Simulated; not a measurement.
**Li: stress in a strained cell**

Aim: deform Li (zz strain of +3 %) and compute stress, forces and field gradients with LAPW, PAW and all-electron datasets made for the crystal.

Program: an electronic-structure code. Level of theory: DFT PBE, scalar-relativistic. These are calculated values, not measurements.

**1. The structure to begin with**

It takes space group P6_3/mmc (No. 194, hexagonal). Conventional cell: a = 3.111 Å, b = 3.111 Å, c = 5.093 Å, α = 90.00°, β = 90.00°, γ = 120.00°. Li (site symmetry -6m2) is surrounded by 12 Li at 3.11 to 3.12 Å.

As a file:

```cif
data_structure
_symmetry_space_group_name_H-M 'P 1'
_symmetry_Int_Tables_number 1
_cell_length_a 3.1110
_cell_length_b 3.1110
_cell_length_c 5.0930
_cell_angle_alpha 90.000
_cell_angle_beta 90.000
_cell_angle_gamma 120.000
_cell_volume 42.69
loop_
_atom_site_label
_atom_site_type_symbol
_atom_site_fract_x
_atom_site_fract_y
_atom_site_fract_z
_atom_site_occupancy
Li1 Li 0.33333 0.66667 0.25000 1
Li2 Li 0.66667 0.33333 0.75000 1
```

Atoms are numbered in the order of the input: Li1, Li2.

**2. The deformed structure**

Space group P6_3/mmc before, P6_3/mmc after.

**3. Full-potential LAPW**

File input.yaml:

```yaml
crystal:
  lattice:
    - [3.1110021516, 0.0, 0.0]
    - [-1.5555010758, 2.6942068945, 0.0]
    - [0.0, 0.0, 5.24579]
  atoms:
    - { symbol: Li, position: [0.3333333333, 0.6666666667, 0.25] }
    - { symbol: Li, position: [0.6666666667, 0.3333333333, 0.75] }
kpoints:
  mp_grid: { grid: [15, 15, 8] }
  band_path:
    path:
      - [0.0, 0.0, 0.0]
      - [0.5, 0.0, 0.0]
      - [0.3333333333, 0.3333333333, 0.0]
      - [0.0, 0.0, 0.0]
      - [0.0, 0.0, 0.5]
      - [0.5, 0.0, 0.5]
      - [0.3333333333, 0.3333333333, 0.5]
      - [0.0, 0.0, 0.5]
      - [0.5, 0.0, 0.5]
    npoints: 5
scf:
  occupations: { method: fermi_dirac, width: 0.08 }
hamiltonian:
  xc: pbe
  pseudopotentials: { kind: all_electron, lapw: { basis_error: 0.0005 } }
output:
  forces: true
  stress: true
  eigenvalues: true
```

Run with:

```bash
dft run input.yaml --threads 1 --pin off --max-ram 3072MiB --backend cpu --events-out ev --progress --plain --runs-dir out
```

What it wrote, shortened:

```text
LAPW: plane waves up to 4.327 Å⁻¹, error target 5.0e-4 eV per atom; small_component_spin mean_spin; Li in spheres of 1.556 Å, 3 of its electrons in bands, Dirac shells []
[...]
Pseudopotentials: kind: all_electron
Pseudopotential: Li, LAPW, valence charge 3, Koelling and Harmon's equation, gaussian nucleus
Functional definition: PBE
[...]
Crystal: 2 atoms, lattice volume = 43.969 Å³
Basis set: ecut = 71.32069428376226 eV, 67 PW (Γ), exchange–correlation at level 2
Bands: 7, of which v1, the nominal top of the filled ones, is band 3 counted from 1 (2 counted from 0)
Symmetry: 24 space group operations
Space group: P63/mmc (ITA 194), of the structure as read, at distance tolerance 3.5e-5 Å
k-points: 135 of 1800
[...]
SCF iter   1: F=—  HF=-409.371917 eV  |F-HF|=—  |Δ(HF+E_count)|=         —  Δρ=1.66e-3  dr2=1.40e-3  ethr=2.37e-5  ⟨swp⟩=4.4  Hψ=8462  notcnv=0
[...]
SCF iter   4: F=-409.370379 eV  HF=-409.370379 eV  |F-HF|=2.46e-8  |Δ(HF+E_count)|=   6.76e-6  Δρ=6.81e-6  dr2=2.93e-8  ethr=2.81e-7  ⟨swp⟩=2.0  Hψ=3286  notcnv=0
[...]
NSCF: frozen V_eff on 41 k-points
SCF converged after 4 iterations
Free energy (F): -409.370379 eV
[...]
E sigma→0 (E₀):  -409.359574 eV
Entropy (-TS):   -0.021609 eV (-10.804 meV/atom)
Fermi energy:    0.670747 eV
[...]
--- Forces (eV/Å), atoms counted from 1 ---
  atom   1  Li     0.00000000     0.00000000    -0.00000000
  atom   2  Li    -0.00000000    -0.00000000     0.00000000
[...]
--- Stress (GPa, compression-positive) ---
       -0.785553       0.000000       0.000000
        0.000000      -0.785553       0.000000
        0.000000       0.000000      -1.404391
  P = ⅓ Tr σ = -0.9918 GPa (-9.918 kbar)
--- Band table (eV; the first three rows and the last of 135) ---
  k-point 0: bands = ["-45.9885", "-45.9770", "-2.7972", "0.5273", "3.0721", "12.7906", "12.7906"]
[...]
```

Wall time 1.8 s (1 thread of Intel Xeon 6975P-C (Granite Rapids), shared host); peak memory 0.25 GiB.

Read from it: pressure -0.99 GPa; no gap.

**4. Frozen-core PAW**

File input.yaml:

```yaml
crystal:
  lattice:
    - [3.1110021516, 0.0, 0.0]
    - [-1.5555010758, 2.6942068945, 0.0]
    - [0.0, 0.0, 5.24579]
  atoms:
    - { symbol: Li, position: [0.3333333333, 0.6666666667, 0.25] }
    - { symbol: Li, position: [0.6666666667, 0.3333333333, 0.75] }
kpoints:
  mp_grid: { grid: [15, 15, 8] }
scf:
  occupations: { method: fermi_dirac, width: 0.08 }
hamiltonian:
  xc: pbe
  pseudopotentials: { kind: paw }
output:
  forces: true
  stress: true
  eigenvalues: true
  efg: { contact_densities: true }
```

Run with:

```bash
dft run input.yaml --threads 1 --pin off --max-ram 3072MiB --backend cpu --events-out ev --progress --plain --runs-dir out
```

What it wrote, shortened:

```text
[...]
Pseudopotentials: kind: paw
Pseudopotential: Li, paw, valence charge 3, recommended cutoff 420 eV (normal)
[... 1 set-up line as earlier in the session ...]
[...]
Crystal: 2 atoms, lattice volume = 43.969 Å³
Basis set: ecut = 420 eV, 881 PW (Γ), exchange–correlation on 48×48×72 points (8 copies of the dense FFT grid, shifted against one another)
Bands: 7, of which v1, the nominal top of the filled ones, is band 3 counted from 1 (2 counted from 0)
[... 2 set-up lines as earlier in the session ...]
k-points: 135 of 1800
[...]
SCF iter   1: F=—  HF=-409.372530 eV  |F-HF|=—  |Δ(HF+E_count)|=         —  Δρ=1.71e-4  dr2=8.33e-6  ethr=1.77e-3  ⟨swp⟩=4.0  Hψ=6442  notcnv=0
[...]
Entropy (-TS):   -0.021604 eV (-10.802 meV/atom)
Fermi energy:    0.776849 eV
[...]
--- Forces (eV/Å), atoms counted from 1 ---
  atom   1  Li    -0.00000000    -0.00000000    -0.00000000
  atom   2  Li     0.00000000     0.00000000     0.00000000
[...]
--- Stress (GPa, compression-positive) ---
       -0.791564      -0.000000       0.000000
       -0.000000      -0.791564       0.000000
        0.000000       0.000000      -1.410626
  P = ⅓ Tr σ = -0.9979 GPa (-9.979 kbar)
--- PAW observables at the nuclei: V_zz in 10²¹ V/m², potentials from the cell's mean, atoms counted from 1 ---
  atom   1  Li V_zz =    -0.012392   η = 0.0000   by run symmetry: allowed
            electrostatic potential = -160.979530 V   contact ρ = 94.707902 e/Å³
  atom   2  Li V_zz =    -0.012392   η = 0.0000   by run symmetry: allowed
            electrostatic potential = -160.979530 V   contact ρ = 94.707902 e/Å³
--- Band table (eV; the first three rows and the last of 135) ---
  k-point 0: bands = ["-45.8845", "-45.8731", "-2.6927", "0.6337", "3.1782", "12.8957", "12.8957"]
[...]
```

Run time: 1.3 s. Hardware: 1 thread of Intel Xeon 6975P-C (Granite Rapids), shared host; peak memory 0.37 GiB.

Read from it: pressure -1.00 GPa; no gap.

**5. All-electron PAW on datasets made for the crystal**

Edit input.yaml of step 4 so:

```diff
@@ -14,3 +14,3 @@
   xc: pbe
-  pseudopotentials: { kind: paw }
+  pseudopotentials: { kind: all_electron, datasets: crystal }
 output:
```

Run with:

```bash
dft run input.yaml --threads 1 --pin off --max-ram 3072MiB --backend cpu --events-out ev --progress --plain --runs-dir out
```

What it wrote, shortened:

```text
[...]
[... 1 set-up line as earlier in the session ...]
Pseudopotential: Li, paw, valence charge 1, recommended cutoff 100 eV (normal), Koelling and Harmon's equation, gaussian nucleus
[... 1 set-up line as earlier in the session ...]
[...]
Crystal: 2 atoms, lattice volume = 43.969 Å³
Basis set: ecut = 100 eV, 99 PW (Γ), exchange–correlation on 24×24×36 points (8 copies of the dense FFT grid, shifted against one another)
Bands: 5, of which v1, the nominal top of the filled ones, is band 1 counted from 1 (0 counted from 0)
[... 2 set-up lines as earlier in the session ...]
k-points: 135 of 1800
[...]
SCF iter   1: F=—  HF=-409.353312 eV  |F-HF|=—  |Δ(HF+E_count)|=         —  Δρ=2.43e-3  dr2=3.19e-3  ethr=1.53e-4  ⟨swp⟩=5.1  Hψ=5275  notcnv=0
[...]
Fermi energy:    0.670747 eV
[...]
  The terms above E_closure are by the made datasets' own strengths, without shells solved beside the bands.
--- Forces (eV/Å), atoms counted from 1 ---
  atom   1  Li    -0.00000000    -0.00000000    -0.00000000
  atom   2  Li    -0.00000000     0.00000000     0.00000000
[...]
--- Stress (GPa, compression-positive) ---
       -0.787206       0.000000       0.000000
       -0.000000      -0.787206       0.000000
        0.000000       0.000000      -1.405878
  P = ⅓ Tr σ = -0.9934 GPa (-9.934 kbar)
--- PAW observables at the nuclei: V_zz in 10²¹ V/m², potentials from the cell's mean, atoms counted from 1 ---
  atom   1  Li V_zz =    -0.011209   η = 0.0000   by run symmetry: allowed
            electrostatic potential = -160.983260 V   contact ρ = 94.712756 e/Å³
  atom   2  Li V_zz =    -0.011209   η = 0.0000   by run symmetry: allowed
            electrostatic potential = -160.983260 V   contact ρ = 94.712756 e/Å³
--- Band table (eV; the first three rows and the last of 135) ---
  k-point 0: bands = ["-2.7971", "0.5273", "3.0722"]
[...]
```

Run time: 1.4 s. Hardware: 1 thread of Intel Xeon 6975P-C (Granite Rapids), shared host; peak memory 0.31 GiB.

Result: pressure -0.99 GPa; no gap.

**6. Stress and forces compared**

Stress (GPa, compression positive):

```tsv
method	xx	yy	zz	yz	xz	xy
LAPW	-0.79	-0.79	-1.40	0.00	0.00	0.00
PAW	-0.79	-0.79	-1.41	0.00	0.00	0.00
crystal datasets	-0.79	-0.79	-1.41	0.00	0.00	0.00
```

| method | pressure (GPa) | Vzz Li1 (10²¹ V/m²) | SCF cycles, all passes |
| --- | --- | --- | --- |
| LAPW | -0.99 | – | 4 |
| PAW | -1.00 | -0.01 | 6 |
| crystal datasets | -0.99 | -0.01 | 5 |

**7. What came out**

| quantity | value |
| --- | --- |
| pressure | LAPW -0.99, PAW -1.00, crystal datasets -0.99 GPa |
| largest shear or deviatoric stress (LAPW) | 0.41 GPa |

What this shows: The largest part of the stress beyond the pressure is 0.41 GPa in size, in the zz component; the atoms are carried along and not relaxed. No run of the undeformed cell stands beside it, so the pressure holds what the given cell had before the change. PAW: stress within 0.01 GPa of LAPW. Crystal datasets: stress within 0.01 GPa of LAPW.
